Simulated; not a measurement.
**WS2: H on a S site**

What does H on a S site do to the electrons of WS2? The defect is relaxed in a supercell and its densities are compared with the perfect crystal's.

Computed with an electronic-structure code (DFT PBE, scalar-relativistic, plane waves, PAW, unless a step's input says otherwise).

### Step 1. The starting structure

The structure is trigonal, space group P3m1 (No. 156). The conventional cell has a = 3.183 Å, b = 3.183 Å, c = 28.532 Å, α = 90.00°, β = 90.00°, γ = 120.00°. Around W (site symmetry 3m) lie 6 S at 2.41 Å. S (site symmetry 3m) is surrounded by 3 W at 2.41 Å. Only part of the 9 independent sites is listed.

As a file:

```xyz
36
Lattice="-3.1830 -5.5130 0.0000 3.1830 -5.5130 0.0000 -1.5915 -2.7565 28.5322" Properties=species:S:1:pos:R:3 pbc="T T T"
W    -1.5915  -10.1072   18.8109
W     0.0000   -7.3507   18.8109
W    -3.1830   -7.3507   18.8109
W    -1.5915   -4.5942   18.8109
W    -3.1830   -9.1884   25.2662
W    -1.5915   -6.4319   25.2662
W    -1.5915  -11.9449   25.2662
W     0.0000   -9.1884   25.2662
W    -1.5915   -6.4319   12.3933
W     0.0000   -3.6754   12.3933
W     0.0000   -9.1884   12.3933
W     1.5915   -6.4319   12.3933
S    -1.5915  -10.1072   26.8256
S     0.0000   -7.3507   26.8256
S    -3.1830   -7.3507   26.8256
S    -1.5915   -4.5942   26.8256
S    -1.5915  -10.1072   13.9531
S     0.0000   -7.3507   13.9531
S    -3.1830   -7.3507   13.9531
S    -1.5915   -4.5942   13.9531
S    -3.1830   -9.1884   20.3706
S    -1.5915   -6.4319   20.3706
S    -1.5915  -11.9449   20.3706
S     0.0000   -9.1884   20.3706
S    -1.5915  -10.1072   23.7059
S     0.0000   -7.3507   23.7059
S    -3.1830   -7.3507   23.7059
S    -1.5915   -4.5942   23.7059
S    -1.5915  -10.1072   10.8340
S     0.0000   -7.3507   10.8340
S    -3.1830   -7.3507   10.8340
S    -1.5915   -4.5942   10.8340
S    -1.5915   -6.4319   17.2513
S     0.0000   -3.6754   17.2513
S     0.0000   -9.1884   17.2513
S     1.5915   -6.4319   17.2513
```

The runs take a perfect supercell of 36 atoms; the defect goes to fractional position (0.697, 0.667, 0.940).

### Step 2. The perfect supercell

The input, input.yaml:

```yaml
crystal:
  lattice:
    - [-3.182954, -5.513038, 0.0]
    - [3.182954, -5.513038, 0.0]
    - [-1.591477, -2.756519, 28.532218]
  atoms:
    - { symbol: W, position: [0.837023, 0.666667, 0.659287] }
    - { symbol: W, position: [0.337023, 0.666667, 0.659287] }
    - { symbol: W, position: [0.837023, 0.166667, 0.659287] }
    - { symbol: W, position: [0.337023, 0.166667, 0.659287] }
    - { symbol: W, position: [0.890566, 0.333334, 0.885534] }
    - { symbol: W, position: [0.390566, 0.333334, 0.885534] }
    - { symbol: W, position: [0.890566, 0.833334, 0.885534] }
    - { symbol: W, position: [0.390566, 0.833334, 0.885534] }
    - { symbol: W, position: [0.616152, 0.333334, 0.434362] }
    - { symbol: W, position: [0.116152, 0.333334, 0.434362] }
    - { symbol: W, position: [0.616152, 0.833334, 0.434362] }
    - { symbol: W, position: [0.116152, 0.833334, 0.434362] }
    - { symbol: S, position: [0.696574, 0.666666, 0.940186] }
    - { symbol: S, position: [0.196574, 0.666666, 0.940186] }
    - { symbol: S, position: [0.696574, 0.166666, 0.940186] }
    - { symbol: S, position: [0.196574, 0.166666, 0.940186] }
    - { symbol: S, position: [0.922151, 0.666667, 0.489031] }
    - { symbol: S, position: [0.422151, 0.666667, 0.489031] }
    - { symbol: S, position: [0.922151, 0.166667, 0.489031] }
    - { symbol: S, position: [0.422151, 0.166667, 0.489031] }
    - { symbol: S, position: [0.976357, 0.333334, 0.713952] }
    - { symbol: S, position: [0.476357, 0.333334, 0.713952] }
    - { symbol: S, position: [0.976357, 0.833334, 0.713952] }
    - { symbol: S, position: [0.476357, 0.833334, 0.713952] }
    - { symbol: S, position: [0.751243, 0.666666, 0.830848] }
    - { symbol: S, position: [0.251243, 0.666666, 0.830848] }
    - { symbol: S, position: [0.751243, 0.166666, 0.830848] }
    - { symbol: S, position: [0.251243, 0.166666, 0.830848] }
    - { symbol: S, position: [0.976812, 0.666666, 0.37971] }
    - { symbol: S, position: [0.476812, 0.666666, 0.37971] }
    - { symbol: S, position: [0.976812, 0.166666, 0.37971] }
    - { symbol: S, position: [0.476812, 0.166666, 0.37971] }
    - { symbol: S, position: [0.531021, 0.333333, 0.604625] }
    - { symbol: S, position: [0.031021, 0.333333, 0.604625] }
    - { symbol: S, position: [0.531021, 0.833333, 0.604625] }
    - { symbol: S, position: [0.031021, 0.833333, 0.604625] }
basis:
  ecutwfc: 420
  fft_grid_basis: typed
kpoints:
  mp_grid: { grid: [2, 2, 2] }
hamiltonian:
  xc: pbe
  pseudopotentials: { kind: paw }
scf:
  occupations: { method: gaussian, width: 0.05 }
output:
  forces: true
  stress: false
  eigenvalues: true
  bader: false
  write_density: true
  volumetric_format: npy
```

Command:

```
$ dft run input.yaml --threads 4 --pin off --max-ram 10240MiB --backend cpu --events-out ev --progress --plain --runs-dir out
```

The log of the run (excerpt; [...] marks lines left out):

```text
Warning: RAYON_NUM_THREADS=4 ignored (pool sized by the plan → 4); use --threads N
[...]
Pseudopotentials: kind: paw
Pseudopotential: W, paw, valence charge 14, recommended cutoff 420 eV (normal), W.paw
Pseudopotential: S, paw, valence charge 6, recommended cutoff 420 eV (normal), S.paw
Functional definition: PBE
[...]
Crystal: 36 atoms, lattice volume = 1001.352 Å³
Basis set: ecut = 420 eV, 19635 PW (Γ), exchange–correlation on 90×90×384 points (8 copies of the dense FFT grid, shifted against one another)
Bands: 192, of which v1, the nominal top of the filled ones, is band 156 counted from 1 (155 counted from 0)
Symmetry: 8 space group operations
Space group: P3m1 (ITA 156), of the structure as read, at distance tolerance 1.0e-4 Å
[...]
SCF iter   9: F=-146297.727637 eV  HF=-146297.727637 eV  |F-HF|=8.55e-8  |Δ(HF+E_count)|=   1.68e-8  Δρ=1.28e-6  dr2=9.47e-8  ethr=3.21e-11  ⟨swp⟩=12.8  Hψ=5016  notcnv=0
[...]
SCF converged after 9 iterations
Free energy (F): -146297.727637 eV
[...]
E sigma→0 (E₀):  -146297.727637 eV
Fermi energy:    6.298864 eV
[...]
--- Forces (eV/Å), atoms counted from 1 ---
  atom   1  W     -0.00001840     0.00001062     0.00374297
  atom   2  W     -0.00001840     0.00001062     0.00374297
  atom   3  W     -0.00001840     0.00001062     0.00374297
  atom   4  W     -0.00001840     0.00001062     0.00374297
  atom   5  W     -0.00013730     0.00007927     0.00905720
  atom   6  W     -0.00013730     0.00007927     0.00905720
  atom   7  W     -0.00013730     0.00007927     0.00905720
  atom   8  W     -0.00013730     0.00007927     0.00905720
[...]
--- Band table (eV; the first three rows and the last of 6) ---
[...]
```

Wall time 17 s (4 threads of Intel Xeon Platinum 8259CL at 2.50GHz (Skylake/Cascade Lake), shared host); peak memory 4 GiB.

(Continued in part 2 of 4.)
